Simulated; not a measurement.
**GaH3+ (doublet): one geometry, many settings at distance Ga1–H3 = 2.894 Å**

What do other methods and options give for GaH3+ (doublet) at this geometry, and how long do they take?

Program: an electronic-structure code, Gaussian basis. Level of theory: the settings change from run to run. These are calculated values, not measurements.

37 further runs of the same task are left out: 23 for a known fault of the program, 12 that didn't finish, 2 set aside as unsound or not needed. Runs told in other sessions of the task aren't counted.

**1. What is computed**

The geometry derives from a PBE0/def2-TZVP stationary point (not a proven minimum). One bond is set to the value named and the two fragments are kept rigid. No spin-orbit coupling is included. The filled d shell of Ga may be among the frozen orbitals whatever the setting's name suggests.

4 atoms, charge 1, spin multiplicity 2.

Atoms are counted from 1 here; the program's logs count them from 0.

Bond lengths: Ga1–H4 1.532 Å.

**2. MP2 on ROHF/cc-pVDZ**

File in.yaml:

```yaml
crystal:
  periodic: [false, false, false]
  atoms:
    - {symbol: Ga, position_ang: [0.000000, 0.023829, 0.018810]}
    - {symbol: H, position_ang: [0.000000, -2.048762, 0.018810]}
    - {symbol: H, position_ang: [0.000000, 0.254483, -2.865983]}
    - {symbol: H, position_ang: [0.000000, 0.145934, 1.545980]}
basis:
  gaussian: {orbitals: cc-pVDZ}
total_charge: 1
magnetization: {spin_polarized: false, initial_magnetization: 1}
correlation: {method: mp2, electrons: outside_noble_gas}
output: {forces: true}
```

Command:

```sh
> dft run in.yaml --threads 1 --pin off --events-out ev --progress --plain --max-ram 2393MiB
```

The program printed:

```text
Functional definition: HF
  name "HF"
  cite "Fock, Z. Phys. 61, 126 (1930) doi:10.1007/BF01340294"
  parent pbe
  exchange = exact_x
  correlation = 0
450 factors; integrals over basis functions are off by at most 1.4e-3 eV
mean field evaluation 1: about -52365.3729 eV, gradient 9.6e0 eV
mean field evaluation 2: about -52365.3793 eV, gradient 9.6e0 eV
mean field evaluation 4: about -52366.8104 eV, gradient 3.3e0 eV
mean field evaluation 8: about -52367.4444 eV, gradient 6.3e-1 eV
mean field evaluation 16: about -52362.7888 eV, gradient 1.1e1 eV
mean field -52367.45979094 eV, -1924.4686513781 hartree, gradient 3.2e-6 eV, S^2 0.750000; 2 other end points of the search recorded, 0 dependent functions left out
mean field evaluation 32: about -52365.5479 eV, gradient 8.3e0 eV
unrestricted determinant -52368.41309855 eV, -1924.5036847866 hartree, S^2 1.5106
14 core orbitals not correlated: weight in the atoms' cores, before any rotation towards them, 0.999 or more for the frozen orbitals, at most 0.000 for the correlated occupied ones
reference -52367.45979094 eV, -1924.4686513781 hartree; 3, 2 occupied and 25, 26 virtual orbitals, 450 factors
second order -1.64391278 eV of doubles, -0.00344975 eV of singles
the calculation of the forces begins
Total energy: -52369.10715347 eV, -1924.5291908344 hartree
Atom 0 at     0.000000     0.023829     0.018810 Å, force    -0.000000    -4.152755     0.315370 eV/Å
Atom 1 at     0.000000    -2.048762     0.018810 Å, force     0.000000     2.415275    -1.149528 eV/Å
Atom 2 at     0.000000     0.254483    -2.865983 Å, force     0.000000     0.034237     0.166000 eV/Å
Atom 3 at     0.000000     0.145934     1.545980 Å, force    -0.000000     1.703243     0.668158 eV/Å
Dipole moment:     0.000000     0.251399    -0.261240 e Å
```

It took 1.1 s on 1 thread of Arm Neoverse V1, shared host.

**3. HF (ROHF)/cc-pVDZ**

Changes to in.yaml since step 2:

```diff
@@ -8,6 +8,6 @@
 basis:
-  gaussian: {orbitals: cc-pVDZ}
+  gaussian: {orbitals: cc-pVDZ, fitting: {mean_field: def2-universal-jkfit}}
 total_charge: 1
 magnetization: {spin_polarized: false, initial_magnetization: 1}
-correlation: {method: mp2, electrons: outside_noble_gas}
-output: {forces: true}
+hamiltonian: {xc: hf}
+output: {orbitals: {seedname: orbitals}}
```

Launched as before.

The program printed:

```text
Functional definition: HF
  name "HF"
  cite "Fock, Z. Phys. 61, 126 (1930) doi:10.1007/BF01340294"
  parent pbe
  exchange = exact_x
  correlation = 0
320 factors; integrals over basis functions are off by at most 5.9e-1 eV
mean field evaluation 1: about -52365.3780 eV, gradient 9.6e0 eV
mean field evaluation 2: about -52365.8822 eV, gradient 7.3e0 eV
mean field evaluation 4: about -52367.2632 eV, gradient 2.5e0 eV
mean field evaluation 8: about -52367.4568 eV, gradient 2.3e-1 eV
mean field evaluation 16: about -52362.8811 eV, gradient 3.6e0 eV
mean field -52367.45849882 eV, -1924.4686038935 hartree, gradient 1.4e-5 eV, S^2 0.750000; 0 other end points of the search recorded, 0 dependent functions left out
reference -52367.45849882 eV, -1924.4686038935 hartree; 17, 16 occupied and 25, 26 virtual orbitals, 320 factors
Total energy: -52367.45849882 eV, -1924.4686038935 hartree
```

It took 0.27 s on 1 thread of Arm Neoverse V1, shared host.

**4. CASCI(5,7)/cc-pVDZ**

Changes to in.yaml since step 3:

```diff
@@ -8,6 +8,6 @@
 basis:
-  gaussian: {orbitals: cc-pVDZ, fitting: {mean_field: def2-universal-jkfit}}
+  gaussian: {orbitals: cc-pVDZ}
 total_charge: 1
 magnetization: {spin_polarized: false, initial_magnetization: 1}
-hamiltonian: {xc: hf}
-output: {orbitals: {seedname: orbitals}}
+correlation: {active_space: {window: {electrons: 5, orbitals: 7}, fixed_orbitals: true, states: [{multiplicity: 2, weights: [1, 1]}], root: 0}}
+scf: {lower_state_search: light}
```

The command is unchanged.

The program printed:

```text
Functional definition: HF
  name "HF"
  cite "Fock, Z. Phys. 61, 126 (1930) doi:10.1007/BF01340294"
  parent pbe
  exchange = exact_x
  correlation = 0
804 factors; integrals over basis functions are off by at most 2.5e-7 eV
mean field evaluation 1: about -52365.3707 eV, gradient 9.6e0 eV
mean field evaluation 2: about -52365.3792 eV, gradient 9.6e0 eV
mean field evaluation 4: about -52366.8107 eV, gradient 3.3e0 eV
mean field evaluation 8: about -52367.4448 eV, gradient 6.3e-1 eV
mean field evaluation 16: about -52362.7887 eV, gradient 1.1e1 eV
mean field -52367.45985216 eV, -1924.4686536278 hartree, gradient 3.8e-6 eV, S^2 0.750000; 2 other end points of the search recorded, 0 dependent functions left out
reference -52367.45985216 eV, -1924.4686536278 hartree; 17, 16 occupied and 25, 26 virtual orbitals, 804 factors
state -52368.54727763 eV, -1924.5086157768 hartree
state -52367.80662424 eV, -1924.4813972665 hartree
Total energy: -52368.54727763 eV, -1924.5086157768 hartree
```

Run time: 0.9 s. Hardware: 1 thread of Arm Neoverse V1, shared host.

From the report: 390 determinants; active occupations (of the averaged states) 1.97, 1.46, 1.07, 0.46, 0.02, 0.01, 0.01.

**5. CISD/STO-3G**

File in.yaml:

```yaml
crystal:
  periodic: [false, false, false]
  atoms:
    - {symbol: Ga, position_ang: [0.000000, 0.023829, 0.018810]}
    - {symbol: H, position_ang: [0.000000, -2.048762, 0.018810]}
    - {symbol: H, position_ang: [0.000000, 0.254483, -2.865983]}
    - {symbol: H, position_ang: [0.000000, 0.145934, 1.545980]}
basis:
  gaussian: {orbitals: STO-3G, point_charges: [{charge: -0.50, position_ang: [3.422, -0.804, 0.321]}]}
total_charge: 1
magnetization: {spin_polarized: false, initial_magnetization: 1}
correlation: {active_space: {ras: {orbitals: [7, 1, 4], electrons: 15, max_holes: 2, max_particles: 2}, fixed_orbitals: true}}
scf: {lower_state_search: off}
```

Launched as before.

The program printed:

```text
Functional definition: HF
  name "HF"
  cite "Fock, Z. Phys. 61, 126 (1930) doi:10.1007/BF01340294"
  parent pbe
  exchange = exact_x
  correlation = 0
these checks for a lower state are left out or cut short: stability, starts, cluster_reference, orbital_swaps, neighbouring_geometries, increment
208 factors; integrals over basis functions are off by at most 5.8e-5 eV
mean field evaluation 1: about -51758.1736 eV, gradient 1.1e1 eV
mean field evaluation 2: about -51758.1701 eV, gradient 1.1e1 eV
mean field evaluation 4: about -51760.6575 eV, gradient 4.4e0 eV
mean field evaluation 8: about -51761.2512 eV, gradient 6.9e-1 eV
mean field evaluation 16: about -51761.2816 eV, gradient 1.6e-2 eV
mean field -51761.28158701 eV, -1902.1920132660 hartree, gradient 2.4e-6 eV, S^2 0.750000; 0 other end points of the search recorded, 0 dependent functions left out
reference -51761.28158701 eV, -1902.1920132660 hartree; 17, 16 occupied and 4, 5 virtual orbitals, 208 factors
state -51765.74029477 eV, -1902.3558677539 hartree
Total energy: -51765.74029477 eV, -1902.3558677539 hartree
Checks for a lower state left out: stability, starts, cluster_reference, orbital_swaps, neighbouring_geometries, increment
```

Wall time 0.33 s (1 thread of Arm Neoverse V1, shared host).

From the report: 2,196 determinants.

**6. NEVPT2(1,6)/def2-mTZVP**

File in.yaml:

```yaml
crystal:
  periodic: [false, false, false]
  atoms:
    - {symbol: Ga, position_ang: [0.000000, 0.023829, 0.018810]}
    - {symbol: H, position_ang: [0.000000, -2.048762, 0.018810]}
    - {symbol: H, position_ang: [0.000000, 0.254483, -2.865983]}
    - {symbol: H, position_ang: [0.000000, 0.145934, 1.545980]}
basis:
  gaussian: {orbitals: def2-mTZVP, fitting: {mean_field: def2-universal-jkfit}}
total_charge: 1
magnetization: {spin_polarized: false, initial_magnetization: 1}
hamiltonian: {pseudopotentials: {relativity: scalar}}
correlation: {method: sc_nevpt2, electrons: outside_noble_gas, active_space: {window: {electrons: 1, orbitals: 6}, states: [{multiplicity: 2, weights: [1, 1, 1]}]}}
accuracy: high
scf: {lower_state_search: off}
```

Launched as before.

The program printed:

```text
Functional definition: HF
  name "HF"
  cite "Fock, Z. Phys. 61, 126 (1930) doi:10.1007/BF01340294"
  parent pbe
  exchange = exact_x
  correlation = 0
these checks for a lower state are left out or cut short: stability, starts, cluster_reference, orbital_swaps, neighbouring_geometries, increment
320 factors; integrals over basis functions are off by at most 1.2e0 eV
mean field evaluation 1: about -52776.3580 eV, gradient 1.0e1 eV
mean field evaluation 2: about -52776.8892 eV, gradient 7.4e0 eV
mean field evaluation 4: about -52778.2533 eV, gradient 2.6e0 eV
mean field evaluation 8: about -52778.4592 eV, gradient 1.4e-3 eV
mean field -52778.45915587 eV, -1939.5725994536 hartree, gradient 7.9e-8 eV, S^2 0.750000; 0 other end points of the search recorded, 0 dependent functions left out
reference -52778.45915587 eV, -1939.5725994536 hartree; 17, 16 occupied and 28, 29 virtual orbitals, 320 factors
state -52777.42382051 eV, -1939.5345515811 hartree
state -52774.20809797 eV, -1939.4163759574 hartree
state -52771.38977485 eV, -1939.3128044929 hartree
state -52777.42382051 eV, -1939.5345515811 hartree; corrected -52779.50809752 eV, -1939.6111473483 hartree
state -52774.20809797 eV, -1939.4163759574 hartree; corrected -52776.66009417 eV, -1939.5064851558 hartree
state -52771.38977485 eV, -1939.3128044929 hartree; corrected -52773.63396381 eV, -1939.3952769161 hartree
WARN: 3 active orbitals are nearly empty or full. The corrections depend on them more than the energy does, and are more stable in an active space without them
Total energy: -52776.60071850 eV, -1939.5043031401 hartree
Relativity: scalar
Checks for a lower state left out: stability, starts, cluster_reference, orbital_swaps, neighbouring_geometries, increment
```

Wall time 0.75 s (1 thread of Arm Neoverse V1, shared host).

From the report: 5 determinants; active occupations (of the averaged states) 0.33, 0.33, 0.33, 0.00, 0.00, 0.00. The report marks this result as in doubt.

**7. BCCD on UHF/STO-3G**

File in.yaml:

```yaml
crystal:
  periodic: [false, false, false]
  atoms:
    - {symbol: Ga, position_ang: [0.000000, 0.023829, 0.018810]}
    - {symbol: H, position_ang: [0.000000, -2.048762, 0.018810]}
    - {symbol: H, position_ang: [0.000000, 0.254483, -2.865983]}
    - {symbol: H, position_ang: [0.000000, 0.145934, 1.545980]}
basis:
  gaussian: {orbitals: STO-3G, point_charges: [{charge: 1.00, position_ang: [3.781, -1.000, -0.738]}]}
total_charge: 1
magnetization: {spin_polarized: true, initial_magnetization: 1}
correlation: {method: bccd, electrons: all, diis_vectors: 4}
```

Same command.

The program printed:

```text
Functional definition: HF
  name "HF"
  cite "Fock, Z. Phys. 61, 126 (1930) doi:10.1007/BF01340294"
  parent pbe
  exchange = exact_x
  correlation = 0
208 factors; integrals over basis functions are off by at most 5.8e-5 eV
mean field evaluation 1: about -51752.6513 eV, gradient 9.5e0 eV
mean field evaluation 2: about -51752.6486 eV, gradient 9.5e0 eV
mean field evaluation 4: about -51756.0358 eV, gradient 4.5e0 eV
mean field evaluation 8: about -51755.9373 eV, gradient 8.0e0 eV
mean field evaluation 16: about -51759.4390 eV, gradient 2.7e-2 eV
mean field evaluation 32: about -51759.6622 eV, gradient 1.9e-1 eV
mean field evaluation 64: about -51756.2693 eV, gradient 2.9e0 eV
mean field evaluation 96: about -51756.1606 eV, gradient 2.2e-5 eV
mean field evaluation 128: about -51759.6907 eV, gradient 1.7e-1 eV
mean field evaluation 160: about -51759.6563 eV, gradient 9.6e-2 eV
mean field evaluation 192: about -51759.4335 eV, gradient 3.4e-1 eV
mean field evaluation 224: about -51759.4768 eV, gradient 1.3e-2 eV
mean field evaluation 256: about -51759.3493 eV, gradient 1.8e-2 eV
mean field evaluation 288: about -51759.6438 eV, gradient 1.0e-1 eV
mean field evaluation 320: about -51757.3443 eV, gradient 3.5e-1 eV
mean field evaluation 352: about -51757.2741 eV, gradient 4.9e-1 eV
mean field evaluation 384: about -51757.3594 eV, gradient 1.7e-1 eV
mean field evaluation 416: about -51757.7115 eV, gradient 2.2e0 eV
mean field evaluation 448: about -51757.1042 eV, gradient 2.7e-4 eV
mean field evaluation 480: about -51757.1305 eV, gradient 1.9e-1 eV
mean field evaluation 512: about -51757.0138 eV, gradient 1.7e-1 eV
mean field evaluation 544: about -51756.9203 eV, gradient 1.5e0 eV
mean field evaluation 576: about -51757.0831 eV, gradient 1.4e-1 eV
mean field evaluation 608: about -51757.6073 eV, gradient 3.1e-1 eV
mean field evaluation 640: about -51759.2558 eV, gradient 8.2e-2 eV
mean field evaluation 672: about -51759.1185 eV, gradient 6.2e-1 eV
mean field evaluation 704: about -51757.3680 eV, gradient 2.4e-2 eV
mean field -51759.69158357 eV, -1902.1335817172 hartree, gradient 3.6e-6 eV, S^2 1.771323; 35 other end points of the search recorded, 0 dependent functions left out
determinant -51759.69158357 eV, -1902.1335817172 hartree, with singles and doubles -51761.20395670 eV, -1902.1891604047 hartree
determinant -51759.63426108 eV, -1902.1314751546 hartree, with singles and doubles -51761.11465068 eV, -1902.1858784689 hartree
determinant -51759.47675800 eV, -1902.1256870232 hartree, with singles and doubles -51760.95662613 eV, -1902.1800711739 hartree
determinant -51759.43916688 eV, -1902.1243055749 hartree, with singles and doubles -51760.80505197 eV, -1902.1745009262 hartree
determinant -51759.40830599 eV, -1902.1231714580 hartree, with singles and doubles -51760.95095455 eV, -1902.1798627470 hartree
determinant -51759.39580201 eV, -1902.1227119452 hartree, with singles and doubles -51760.77082927 eV, -1902.1732432652 hartree
determinant -51759.34900583 eV, -1902.1209922176 hartree, with singles and doubles -51760.86443135 eV, -1902.1766830779 hartree
determinant -51759.26117172 eV, -1902.1177643733 hartree, with singles and doubles -51760.61944482 eV, -1902.1676799892 hartree
determinant -51758.05907538 eV, -1902.0735881476 hartree, with singles and doubles -51758.83751930 eV, -1902.1021954342 hartree
determinant -51758.04102372 eV, -1902.0729247614 hartree, with singles and doubles -51758.82885538 eV, -1902.1018770411 hartree
determinant -51757.93214758 eV, -1902.0689236370 hartree, with singles and doubles -51758.73865395 eV, -1902.0985621995 hartree
determinant -51757.62118309 eV, -1902.0574959028 hartree, with singles and doubles -51761.25863580 eV, -1902.1911698245 hartree
determinant -51757.37511132 eV, -1902.0484529321 hartree, with singles and doubles -51758.85802585 eV, -1902.1029490358 hartree
determinant -51757.35694006 eV, -1902.0477851506 hartree, with singles and doubles -51761.00634868 eV, -1902.1818984437 hartree
determinant -51757.34812468 eV, -1902.0474611914 hartree, with singles and doubles -51758.87732574 eV, -1902.1036582939 hartree
determinant -51757.13338733 eV, -1902.0395697393 hartree, with singles and doubles -51758.32413368 eV, -1902.0833288607 hartree
determinant -51757.11811713 eV, -1902.0390085697 hartree, with singles and doubles -51758.56890601 eV, -1902.0923240778 hartree
determinant -51757.10417230 eV, -1902.0384961070 hartree, with singles and doubles -51758.63856014 eV, -1902.0948838200 hartree
determinant -51757.08840506 eV, -1902.0379166715 hartree, with singles and doubles -51758.23179224 eV, -1902.0799353754 hartree
determinant -51757.01851570 eV, -1902.0353482849 hartree, with singles and doubles -51758.15033464 eV, -1902.0769418637 hartree
determinant -51756.94906180 eV, -1902.0327959012 hartree, with singles and doubles -51758.41510184 eV, -1902.0866718787 hartree
determinant -51756.83097477 eV, -1902.0284562828 hartree, with singles and doubles -51757.99322057 eV, -1902.0711680282 hartree
determinant -51756.16059945 eV, -1902.0038204440 hartree, with singles and doubles -51756.85455945 eV, -1902.0293230038 hartree
determinant -51759.69158357 eV, -1902.1335817172 hartree, with singles and doubles -51761.29291718 eV, -1902.1924296418 hartree
determinant -51759.63426108 eV, -1902.1314751546 hartree, with singles and doubles -51761.23380999 eV, -1902.1902574927 hartree
determinant -51759.47675800 eV, -1902.1256870232 hartree, with no singles and doubles
determinant -51759.43916688 eV, -1902.1243055749 hartree, with no singles and doubles
determinant -51759.40830599 eV, -1902.1231714580 hartree, with no singles and doubles
determinant -51759.39580201 eV, -1902.1227119452 hartree, with no singles and doubles
determinant -51759.34900583 eV, -1902.1209922176 hartree, with no singles and doubles
determinant -51757.62118309 eV, -1902.0574959028 hartree, with singles and doubles -51761.25362919 eV, -1902.1909858350 hartree
determinant -51757.35694006 eV, -1902.0477851506 hartree, with singles and doubles -51761.00827428 eV, -1902.1819692081 hartree
reference -51759.69158357 eV, -1902.1335817172 hartree; 17, 16 occupied and 4, 5 virtual orbitals, 208 factors
second order -0.75808975 eV of doubles, -0.00000000 eV of singles
cycle   1  -1.70390526 eV  change   -1.0e-1 eV  update   4.8e-2
cycle   2  -1.63428052 eV  change    7.0e-2 eV  update   2.4e-2
cycle   3  -1.59458207 eV  change    4.0e-2 eV  update   1.2e-2
cycle   4  -1.59118223 eV  change    3.4e-3 eV  update   5.6e-3
cycle   5  -1.59381548 eV  change   -2.6e-3 eV  update   2.8e-3
cycle   6  -1.59494711 eV  change   -1.1e-3 eV  update   2.1e-3
cycle   7  -1.59496672 eV  change   -2.0e-5 eV  update   1.7e-3
cycle   8  -1.59509595 eV  change   -1.3e-4 eV  update   1.5e-3
cycle   9  -1.59671912 eV  change   -1.6e-3 eV  update   1.4e-3
cycle  10  -1.60067656 eV  change   -4.0e-3 eV  update   1.3e-3
cycle  11  -1.60165081 eV  change   -9.7e-4 eV  update   1.2e-3
cycle  12  -1.60295842 eV  change   -1.3e-3 eV  update   1.1e-3
cycle  13  -1.60264373 eV  change    3.1e-4 eV  update   9.9e-4
cycle  14  -1.60394492 eV  change   -1.3e-3 eV  update   8.7e-4
cycle  15  -1.60372694 eV  change    2.2e-4 eV  update   7.1e-4
cycle  16  -1.60276567 eV  change    9.6e-4 eV  update   5.1e-4
cycle  17  -1.60251401 eV  change    2.5e-4 eV  update   3.6e-4
cycle  18  -1.60279571 eV  change   -2.8e-4 eV  update   3.2e-4
cycle  19  -1.60294969 eV  change   -1.5e-4 eV  update   2.8e-4
cycle  20  -1.60297961 eV  change   -3.0e-5 eV  update   2.6e-4
cycle  21  -1.60284991 eV  change    1.3e-4 eV  update   2.4e-4
cycle  22  -1.60258580 eV  change    2.6e-4 eV  update   2.4e-4
cycle  23  -1.60263049 eV  change   -4.5e-5 eV  update   2.3e-4
cycle  24  -1.60264676 eV  change   -1.6e-5 eV  update   2.2e-4
cycle  25  -1.60273718 eV  change   -9.0e-5 eV  update   2.1e-4
cycle  26  -1.60281515 eV  change   -7.8e-5 eV  update   1.9e-4
cycle  27  -1.60287860 eV  change   -6.3e-5 eV  update   1.7e-4
cycle  28  -1.60272879 eV  change    1.5e-4 eV  update   1.3e-4
cycle  29  -1.60266650 eV  change    6.2e-5 eV  update   8.1e-5
cycle  30  -1.60265652 eV  change    1.0e-5 eV  update   5.9e-5
cycle  31  -1.60271908 eV  change   -6.3e-5 eV  update   4.6e-5
cycle  32  -1.60280549 eV  change   -8.6e-5 eV  update   3.7e-5
cycle  33  -1.60283799 eV  change   -3.3e-5 eV  update   3.3e-5
WARN: the results are in doubt because among natural orbitals full CI differs from the method by -0.124 eV
Total energy: -51761.29442156 eV, -1902.1924849270 hartree
In doubt: among natural orbitals full CI differs from the method by -0.124 eV
```

It took 62 s on 1 thread of Arm Neoverse V1, shared host.

From the report: ⟨S²⟩ of the determinant 1.771 (pure doublet: 0.75); correlation -1.6028 eV; largest double amplitude 0.30. The program marks this result as in doubt; its last lines say why.

**8. The runs in one table**

Where basis and cores are those of an earlier FCI/cc-pVDZ run (-52370.0716 eV), and the records show the same count of frozen orbitals and kind of state, the miss against it is given; a blank cell means that this couldn't be shown. † marks a result that the program doubts.

```
                                                            level         correlated  functions  energy (eV)  from FCI (meV)    time
                                              MP2 on ROHF/cc-pVDZ  outside noble gas         42  -52369.1072           964.5   1.1 s
                                                HF (ROHF)/cc-pVDZ                            42  -52367.4585          2613.1  0.27 s
                   CASCI(5,7)/cc-pVDZ (lowest root of an average)                            42  -52368.5473                   0.9 s
                              CISD/STO-3G (beside a point charge)            valence         21  -51765.7403                  0.33 s
NEVPT2(1,6)/def2-mTZVP (mean of several states, relativity set) †  outside noble gas         45  -52776.6007                  0.75 s
                     BCCD on UHF/STO-3G (beside a point charge) †                all         21  -51761.2944                    62 s
```

**9. What came out**

| quantity | value |
| --- | --- |
| runs | 6 |
| quickest | HF (ROHF)/cc-pVDZ, 0.27 s |
| slowest | BCCD on UHF/STO-3G (beside a point charge) †, 62 s |

In words: BCCD on UHF/STO-3G (beside a point charge) † took 228 times as long as HF (ROHF)/cc-pVDZ; the jobs differ in more than the method. Hartree-Fock, CASSCF and CASCI lack dynamic correlation by design.
